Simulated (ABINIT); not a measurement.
Ba3Sm:

```
CELL_PARAMETERS angstrom
5.96571 0.00000 0.00000
0.00000 5.96571 0.00000
0.00000 0.00000 5.96571
ATOMIC_POSITIONS crystal
Sm 0.00000 0.00000 0.00000
Ba 0.50000 0.50000 0.00000
Ba 0.50000 0.00000 0.50000
Ba 0.00000 0.50000 0.50000
```

The cell comes from a database or a generator and needn't be the stable form of this composition.

Base run:

| Quantity | Value |
| --- | --- |
| Program | ABINIT 10.8.3 (patched build) |
| Functional | PBE |
| Potentials or basis | JTH PAW PBE v2.0 |
| Cutoff | 544 eV |
| k mesh | 5 × 5 × 5 |
| Occupations | fermi-dirac, width 0.05 eV |
| Spin | collinear spin, ferromagnetic start |
| Starting moments | [5.0, 0.0, 0.0, 0.0] μB |

Its results: band gap on the k mesh none (metal or under the smearing width); pressure 0.3 GPa; net moment 0.48 μB per cell; site moments Sm +0.29; Ba +0.01 μB.

Q: The run is repeated on the same cell with these changes: moments at the start from [5.0, 0.0, 0.0, 0.0] to [7.0, 0.0, 0.0, 0.0]. What comes out?

A: Band gap on the k mesh none (metal or under the smearing width); pressure 0.5 GPa; net moment 0.21 μB per cell; site moments Sm +0.35; Ba -0.01 μB.

Caveats: this set's barium file shifts pressures by 1.5 GPa and gaps by 0.1 eV against other sets; the magnetic or orbital state may not be the lowest; spin-orbit coupling is left out, which moves the levels of the heavy elements; without U or exact exchange the f levels are misplaced, which can close gaps and shift moments and volumes; the moment fell far below its start of 5 μB, so a state of higher moment may lie lower in energy (some runs); the moment fell far below its start of 7 μB, so a state of higher moment may lie lower in energy (some runs).

Two timed runs behind this (PBE single point; inputs of 4 atoms) took 15 min of wall time each, on one thread of Arm Neoverse V1. Launch command: `abinit run.abi > log 2>&1`. The hosts were shared with other jobs, which can slow a run.
